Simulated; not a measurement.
# Te2Mo: a line through an energy map, part 3 of 4

How does the energy of Te2Mo (P-3m1, No. 164; 6 atoms in the cell) vary with shift of Te2 along [0 0 1], at shift of Te2 along [1 0 0] = −0.76 Å?

DFT PBE+D3(BJ), scalar-relativistic, plane waves, PAW.

## (12) Variant: hubbard.sites [{species: Mo, l: d, u_eff: 5.0}], hubbard.double_counting fll

Input file input.yaml:

```yaml
crystal:
  lattice:
    - [3.4971168434, 0.0, 0.0]
    - [-1.7485584217, 3.0285920264, 0.0]
    - [0.0, 0.0, 13.7100447864]
  atoms:
    - { symbol: Te, position: [0.3333333333, 0.6666666667, 0.1174002796] }
    - { symbol: Te, position: [0.4493447887, 0.3333333333, 0.6452539294] }
    - { symbol: Te, position: [0.6666666667, 0.3333333333, 0.8825997204] }
    - { symbol: Te, position: [0.3333333333, 0.6666666667, 0.382462975] }
    - { symbol: Mo, position: [0.3333333333, 0.6666666667, 0.7500692155] }
    - { symbol: Mo, position: [0.6666666667, 0.3333333333, 0.2499307845] }
basis:
  ecutwfc: 420
kpoints:
  mp_grid: { grid: [9, 9, 2] }
hamiltonian:
  xc: pbe
  pseudopotentials: { kind: paw, paw: { folder: soft_1 } }
  dispersion: d3bj
  hubbard: { sites: [{ species: Mo, l: d, u_eff: 5.0 }], double_counting: fll }
scf:
  occupations: { method: gaussian, width: 0.05 }
output:
  forces: true
  eigenvalues: true
  stress: true
```

The run is started by

```
> dft run input.yaml --threads 2 --pin off --max-ram 4096MiB --backend cpu --events-out ev --progress --plain --runs-dir out
```

Log:

```text
Warning: RAYON_NUM_THREADS=2 ignored (pool sized by the plan → 2); use --threads N
Te: projections on atomic orbitals take those of the free atom [Kr] 4d10 5s2 5p4, of charge +0.00 (hamiltonian.pseudopotentials.projection_atoms); the dataset's partial waves leave at most 7.8e-6 of an orbital's norm unspanned inside its sphere
Mo: projections on atomic orbitals take those of the free atom [Ar 3d10] 4s2 4p6 4d5 5s1, of charge +0.00 (hamiltonian.pseudopotentials.projection_atoms); the dataset's partial waves leave at most 6.0e-6 of an orbital's norm unspanned inside its sphere
Engine: dft, aarch64-unknown-linux-gnu
Pseudopotentials: kind: paw
Pseudopotential: Te, paw, valence charge 16, recommended cutoff 420 eV (normal), <dir>
Pseudopotential: Mo, paw, valence charge 14, recommended cutoff 420 eV (normal), <dir>
Functional definition: PBE
  parameter kappa = 0.804
  parameter beta = 0.06672455060314922
  exchange = pbe_x(kappa = kappa, mu = beta*pi^2/3)
  correlation = pbe_c(beta = beta)
Crystal: 6 atoms, lattice volume = 145.208 Å³
Basis set: ecut = 420 eV, 2835 PW (Γ), exchange–correlation on 48×48×192 points (8 copies of the dense FFT grid, shifted against one another)
Bands: 56, of which v1, the nominal top of the filled ones, is band 46 counted from 1 (45 counted from 0)
Symmetry: 1 space group operations
Space group: P1 (ITA 1), of the structure as read, at distance tolerance 5.3e-5 Å
k-points: 82 of 162 (time reversal used)
Non-local potential: Te, projectors of the file, l = 0: 2, l = 1: 2, l = 2: 2, l = 3: 1
Non-local potential: Mo, projectors of the file, l = 0: 3, l = 1: 2, l = 2: 2, l = 3: 1
PAW form: soft (Blöchl's): semilocal exchange-correlation on the pseudo side does not see the compensation charge
PAW one-centre angular grid: Te, 590 points (default); XC on 64 Gauss nodes
PAW one-centre angular grid: Mo, 590 points (default); XC on 64 Gauss nodes
Initial density: superposition of atomic densities (chi_scale 0.1, normalization cell, long waves of neutral atoms under a Hubbard term (reshape's long-wave potential 0.02 eV rms, cloud 2.92 Å wide))
Initial wavefunctions: pseudopotential atomic-orbital guess
Functional: x = pbe(κ = 0.804, μ = 0.2195149727645171), c = pbe(β = 0.06672455060314922)
SCF iter   1: F=—  HF=-37820.012690 eV  |F-HF|=—  |Δ(HF+E_count)|=         —  Δρ=4.80e-2  dr2=5.08e0  ethr=3.10e-3  ⟨swp⟩=7.7  Hψ=18870  notcnv=0  defer=14
preconditioner: auto → LDOS  [metal: Δε(μ)=0.001 eV  Ē_g=7.971 eV  σ=0.050 eV  W_gap=0.01  n_scr=52 (ndim 8)  ℏωp=18.5 eV  f_vac=0.015  D(μ)=1.62/eV (n_scr^D=6)  β→1.0]
SCF iter   2: F=—  HF=-37822.850032 eV  |F-HF|=—  |Δ(HF+E_count)|=    2.84e0  Δρ=1.05e-1  dr2=4.58e1  ethr=3.10e-3  ⟨swp⟩=3.3  Hψ=11089  notcnv=0  defer=189  recentre
SCF iter   3: F=—  HF=-37819.381523 eV  |F-HF|=—  |Δ(HF+E_count)|=    3.47e0  Δρ=2.40e-2  dr2=1.13e0  ethr=3.10e-3  ⟨swp⟩=3.4  Hψ=10238  notcnv=0  defer=210
SCF iter   4: F=—  HF=-37819.269238 eV  |F-HF|=—  |Δ(HF+E_count)|=   1.12e-1  Δρ=5.95e-3  dr2=8.50e-2  ethr=1.23e-3  ⟨swp⟩=2.6  Hψ=7187  notcnv=0  defer=212
SCF iter   5: F=—  HF=-37819.269776 eV  |F-HF|=—  |Δ(HF+E_count)|=   5.38e-4  Δρ=3.60e-3  dr2=1.77e-2  ethr=9.23e-5  ⟨swp⟩=2.2  Hψ=6032  notcnv=0  defer=212
SCF iter   6: F=—  HF=-37819.273372 eV  |F-HF|=—  |Δ(HF+E_count)|=   3.60e-3  Δρ=2.27e-3  dr2=6.07e-3  ethr=1.93e-5  ⟨swp⟩=2.0  Hψ=6068  notcnv=0  defer=212
SCF iter   7: F=—  HF=-37819.275939 eV  |F-HF|=—  |Δ(HF+E_count)|=   2.57e-3  Δρ=1.63e-3  dr2=3.26e-3  ethr=6.60e-6  ⟨swp⟩=2.3  Hψ=6440  notcnv=0  defer=212
SCF iter   8: F=—  HF=-37819.278487 eV  |F-HF|=—  |Δ(HF+E_count)|=   2.55e-3  Δρ=1.25e-3  dr2=3.25e-3  ethr=3.54e-6  ⟨swp⟩=2.0  Hψ=6572  notcnv=0  defer=212
SCF iter   9: F=—  HF=-37819.279415 eV  |F-HF|=—  |Δ(HF+E_count)|=   9.28e-4  Δρ=1.07e-3  dr2=3.78e-3  ethr=3.54e-6  ⟨swp⟩=2.1  Hψ=6823  notcnv=0  defer=212
SCF iter  10: F=—  HF=-37819.279313 eV  |F-HF|=—  |Δ(HF+E_count)|=   1.02e-4  Δρ=8.79e-4  dr2=1.84e-3  ethr=3.54e-6  ⟨swp⟩=2.0  Hψ=5624  notcnv=0  defer=212
SCF iter  11: F=—  HF=-37819.279507 eV  |F-HF|=—  |Δ(HF+E_count)|=   1.95e-4  Δρ=7.83e-4  dr2=2.31e-3  ethr=2.00e-6  ⟨swp⟩=2.0  Hψ=5627  notcnv=0  defer=212
SCF iter  12: F=—  HF=-37819.279301 eV  |F-HF|=—  |Δ(HF+E_count)|=   2.07e-4  Δρ=4.46e-4  dr2=3.05e-4  ethr=2.00e-6  ⟨swp⟩=2.0  Hψ=5254  notcnv=0  defer=212
SCF iter  13: F=—  HF=-37819.279336 eV  |F-HF|=—  |Δ(HF+E_count)|=   3.55e-5  Δρ=2.07e-4  dr2=3.02e-5  ethr=3.31e-7  ⟨swp⟩=2.0  Hψ=5665  notcnv=0  defer=212
SCF iter  14: F=—  HF=-37819.279360 eV  |F-HF|=—  |Δ(HF+E_count)|=   2.43e-5  Δρ=1.09e-4  dr2=1.74e-5  ethr=3.28e-8  ⟨swp⟩=2.0  Hψ=7311  notcnv=0  defer=212
SCF iter  15: F=—  HF=-37819.279365 eV  |F-HF|=—  |Δ(HF+E_count)|=   4.99e-6  Δρ=6.58e-5  dr2=6.51e-6  ethr=1.89e-8  ⟨swp⟩=2.0  Hψ=7160  notcnv=0  defer=212
SCF iter  16: F=—  HF=-37819.279367 eV  |F-HF|=—  |Δ(HF+E_count)|=   1.54e-6  Δρ=3.78e-5  dr2=1.45e-6  ethr=7.07e-9  ⟨swp⟩=2.0  Hψ=6349  notcnv=0  defer=212
SCF iter  17: F=—  HF=-37819.279368 eV  |F-HF|=—  |Δ(HF+E_count)|=   5.71e-7  Δρ=2.41e-5  dr2=4.99e-7  ethr=1.58e-9  ⟨swp⟩=2.0  Hψ=7169  notcnv=0  defer=212
SCF iter  18: F=—  HF=-37819.279368 eV  |F-HF|=—  |Δ(HF+E_count)|=   5.53e-7  Δρ=1.62e-5  dr2=2.52e-7  ethr=5.43e-10  ⟨swp⟩=2.0  Hψ=7171  notcnv=0  defer=212
SCF iter  19: F=—  HF=-37819.279368 eV  |F-HF|=—  |Δ(HF+E_count)|=   3.73e-7  Δρ=1.06e-5  dr2=1.77e-7  ethr=2.73e-10  ⟨swp⟩=2.0  Hψ=7175  notcnv=0  defer=212
SCF iter  20: F=—  HF=-37819.279369 eV  |F-HF|=—  |Δ(HF+E_count)|=   1.60e-7  Δρ=7.01e-6  dr2=3.96e-7  ethr=1.92e-10  ⟨swp⟩=2.0  Hψ=8080  notcnv=0  defer=212
SCF iter  21: F=—  HF=-37819.279369 eV  |F-HF|=—  |Δ(HF+E_count)|=   5.18e-8  Δρ=8.29e-6  dr2=3.40e-7  ethr=1.92e-10  ⟨swp⟩=2.0  Hψ=5815  notcnv=0  defer=212
SCF iter  22: F=-37819.279369 eV  HF=-37819.279369 eV  |F-HF|=7.64e-9  |Δ(HF+E_count)|=   3.03e-8  Δρ=3.24e-6  dr2=1.40e-8  ethr=1.09e-10  ⟨swp⟩=12.0  Hψ=21151  notcnv=0
SCF 1 converged in 22 iterations: F = -37819.279369 eV  dr2 = 1.40e-8
SCF converged after 22 iterations
Free energy (F): -37819.279369 eV
Harris-Foulkes:  -37819.279369 eV  (|F-HF|=7.64e-9)
Internal energy: -37819.277443 eV  (E = F + TS)
E sigma→0 (E₀):  -37819.278406 eV
Entropy (-TS):   -0.001926 eV (-0.321 meV/atom)
Fermi energy:    13.543794 eV
--- Per-component energies (eV) ---
  E_band       = -1107.943625
  E_kinetic    = 1557.590311
  E_local      = -9195.135629  (includes V_loc(G=0)·N_el)
  E_nonlocal   = 572.600422
  E_hartree    = 4365.010083
  E_xc         = -847.911087
  E_vxc        = -854.806221  (∫ρ·V_xc dr)
  E_hubbard    = 11.928080  (on-site DFT+U / exact-exchange correction)
  E_vhub       = -4.886963  (the Hubbard potential's part of the band-sum identity)
  E_paw        = -25115.814554  (= ΣΔE_a)
  E_vpaw       = -1913.325369  (= ΣTr[D̂ρ^β])
  E_aug_tail   = 0.000464  (compensation charges beyond the density's cutoff)
  E_ewald      = -9164.218309
  E_disp       = -3.327224  (pairwise vdW)
  E_smearing   = -0.001926  (= −TS)
  E_closure    = -0.000000  (closes the sum)
  Σ components = -37819.279369   (vs F -37819.279369, Δ=0.00e0)
--- Forces (eV/Å), atoms counted from 1 ---
  atom   1  Te     0.01086204    -0.00885747     0.06197110
  atom   2  Te    11.07799444    -8.97492328   -16.88245349
  atom   3  Te    -0.10223624     0.49433470     0.94749712
  atom   4  Te    -0.02396632     0.00861234     0.06040085
  atom   5  Mo   -10.94612570     8.46721458    15.76468809
  atom   6  Mo    -0.01652420     0.01359791     0.04789319
  max |Σ_I F_I| component: 2.12e-5 eV/Å
--- Stress (GPa, compression-positive) ---
       10.421561     -11.730630     -17.372889
      -11.730629      15.047444      15.158707
      -17.372887      15.158707      26.759393
  P = ⅓ Tr σ = 17.4095 GPa (174.095 kbar)
--- Band table (eV; the first three rows and the last of 82) ---
  k-point 0: bands = ["-47.5415", "-47.1920", "-25.0289", "-24.3418", "-24.3270", "-24.2273", "-24.2234", "-23.9024", "-23.9000", "-23.8565", "-23.8452", "-23.8396", "-23.7620", "-23.7617", "-23.7531", "-23.7529", "-23.6970", "-23.6965", "-23.6867", "-23.6860", "-23.6779", "-23.6678", "-21.7236", "-21.5717", "-21.5567", "-21.3841", "-21.1815", "-21.0835", "-0.4694", "0.1069", "0.7181", "1.2608", "6.6926", "7.9440", "9.4786", "9.8894", "10.2344", "10.9545", "11.1222", "11.1338", "11.7279", "12.0359", "12.0396", "12.1744", "12.7441", "13.6606", "14.6036", "15.5690", "16.0117", "16.0258", "16.2590", "16.2899", "16.5304", "17.7424", "19.0859", "19.8219"]
  k-point 1: bands = ["-47.5415", "-47.1920", "-25.0289", "-24.3418", "-24.3270", "-24.2273", "-24.2234", "-23.9024", "-23.9000", "-23.8565", "-23.8452", "-23.8396", "-23.7620", "-23.7617", "-23.7531", "-23.7529", "-23.6970", "-23.6965", "-23.6867", "-23.6860", "-23.6779", "-23.6678", "-21.7236", "-21.5717", "-21.5567", "-21.3841", "-21.1815", "-21.0835", "-0.4489", "0.0264", "0.9169", "1.1136", "6.9401", "7.5163", "9.6331", "10.0715", "10.1757", "11.1206", "11.1334", "11.1708", "11.4019", "12.0357", "12.0398", "12.2172", "12.7367", "13.5883", "14.6042", "15.5696", "16.0220", "16.0479", "16.2404", "16.2670", "16.5378", "17.7649", "19.1922", "19.8582"]
  k-point 2: bands = ["-47.5402", "-47.1906", "-25.0251", "-24.3429", "-24.3206", "-24.2279", "-24.2226", "-23.9006", "-23.8995", "-23.8577", "-23.8458", "-23.8381", "-23.7611", "-23.7588", "-23.7547", "-23.7503", "-23.6978", "-23.6974", "-23.6894", "-23.6866", "-23.6766", "-23.6664", "-21.7158", "-21.5861", "-21.5633", "-21.3818", "-21.2058", "-21.0879", "-0.2833", "0.2820", "0.8350", "1.3572", "6.8873", "8.1218", "9.2443", "9.6550", "10.2304", "10.7615", "10.9723", "11.2728", "11.6179", "11.8096", "11.8630", "12.1234", "12.6037", "13.5967", "14.1273", "15.2941", "15.4497", "15.5019", "15.9184", "16.1388", "16.3169", "17.2708", "19.6996", "20.3431"]
  k-point 81: bands = ["-47.5321", "-47.1815", "-25.0308", "-24.3333", "-24.3282", "-24.2246", "-24.2164", "-23.9036", "-23.8802", "-23.8622", "-23.8521", "-23.8281", "-23.7669", "-23.7527", "-23.7408", "-23.7348", "-23.7073", "-23.7052", "-23.6969", "-23.6896", "-23.6691", "-23.6563", "-21.6863", "-21.6626", "-21.6052", "-21.3413", "-21.2352", "-21.1962", "1.2832", "1.8214", "2.1857", "2.2756", "7.2456", "7.7975", "8.0208", "8.2402", "8.6598", "9.1177", "9.6368", "10.2160", "10.7469", "11.1783", "11.2867", "11.8414", "12.3891", "12.8687", "14.0261", "14.1540", "14.4828", "14.7283", "15.3625", "15.6772", "16.4843", "17.0080", "17.9285", "18.2873"]
Occupation matrices written to <dir>
```

It took 2.1 min on 2 threads of Arm Neoverse N1, shared host; peak memory 0.96 GiB.

| run | ending | energy change | pressure (GPa) | gap (eV) | force (eV/Å) | cycles | time |
| --- | --- | --- | --- | --- | --- | --- | --- |
| step 11 | converged | 0 | 18.3 | 0.00 | 22.55 | 11 | 70 s |
| variant | converged | +2.02 eV/atom (U changed: no physical gain or loss) | 17.4 | 0.00 | 22.10 | 22 | 2.1 min |

Changing the Hubbard U moves the energy by +2.02 eV/atom, and the pressure goes from 18.3 to 17.4 GPa and the largest force goes from 22.55 to 22.10 eV/Å. The U term adds an energy of its own, so the shift says nothing about which run is better. Cost: 22 SCF cycles against 11, 2.1 min against 70 s.

(Part 3 of 4 ends here.)
